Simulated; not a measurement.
# Sb3S2: one candidate of a structure search

The task: take a trial cell of Sb3S2 to zero force and stress.

Program: an electronic-structure code. Level of theory: DFT PBE, scalar-relativistic, plane waves, PAW. These are calculated values, not measurements.

## (1) Starting point

It takes space group P-4m2 (No. 115, tetragonal). The conventional cell has a = 3.997 Å, b = 3.997 Å, c = 7.407 Å, α = 90.00°, β = 90.00°, γ = 90.00°. Around Sb (site symmetry -4m2) lie 4 S at 2.76 Å. Sb (site symmetry 2mm) is surrounded by 5 S at 2.78 to 2.95 Å. S (site symmetry 2mm) has 7 Sb at 2.76 to 2.95 Å in its first shell of neighbours.

As a file:

```
CELL_PARAMETERS angstrom
3.99727 0.00000 0.00000
0.00000 3.99727 0.00000
0.00000 0.00000 7.40722
ATOMIC_POSITIONS crystal
Sb 0.00000 0.00000 0.00000
Sb 0.50000 0.00000 0.63162
Sb 0.00000 0.50000 0.36838
S 0.50000 0.00000 0.25601
S 0.00000 0.50000 0.74399
```

Recipe of the guess: species swapped into a database cell of P2Rh3 (P-4m2, No. 115), with S on the P sites and Sb on the Rh sites. Lengths come from tabulated atomic sizes and are only a guess.

## (2) Probe: one point on a coarse mesh

Input file input.yaml:

```yaml
crystal:
  lattice:
    - [3.99726794, 0.0, 0.0]
    - [0.0, 3.99726794, 0.0]
    - [0.0, 0.0, 7.40721505]
  atoms:
    - { symbol: Sb, position: [0.0, 0.0, 0.0] }
    - { symbol: Sb, position: [0.5, 0.0, 0.63161503] }
    - { symbol: Sb, position: [0.0, 0.5, 0.36838497] }
    - { symbol: S, position: [0.5, 0.0, 0.25600602] }
    - { symbol: S, position: [0.0, 0.5, 0.74399398] }
basis:
  ecutwfc: 420
kpoints:
  mp_grid: { grid: [4, 4, 4] }
hamiltonian:
  xc: pbe
scf:
  occupations: { method: gaussian, width: 0.1 }
  lower_state_search: "off"
output:
  forces: true
  stress: true
  eigenvalues: true
```

Started as:

```
$ dft run input.yaml --threads 1 --pin off --max-ram 2560MiB --backend cpu --events-out ev --progress --plain --runs-dir out
```

The log of the run, cut to the lines that bear on the results:

```text
[...]
SCF converged after 7 iterations
Free energy (F): -21255.392560 eV
[...]
E sigma→0 (E₀):  -21255.379248 eV
Entropy (-TS):   -0.026624 eV (-5.325 meV/atom)
Fermi energy:    10.615569 eV
[...]
--- Forces (eV/Å), atoms counted from 1 ---
  atom   1  Sb     0.00000000     0.00000000     0.00000000
  atom   2  Sb     0.00000000     0.00000000     0.36596088
  atom   3  Sb     0.00000000     0.00000000    -0.36596088
  atom   4  S      0.00000000     0.00000000    -0.56662837
  atom   5  S     -0.00000000     0.00000000     0.56662837
[...]
--- Stress (GPa, compression-positive) ---
        3.154623       0.000000       0.000000
        0.000000       3.154623       0.000000
        0.000000       0.000000      10.634369
  P = ⅓ Tr σ = 5.6479 GPa (56.479 kbar)
--- Band table (eV; the first three rows and the last of 18) ---
[...]
```

It took 7 s on 1 thread of Arm Neoverse V2, shared host; peak memory 0.33 GiB.

From the probe: pressure 5.6 GPa, largest force 0.57 eV/Å, gap on this mesh none (metal). A cheap, loose relaxation comes first.

(Continued in part 2 of 4.)
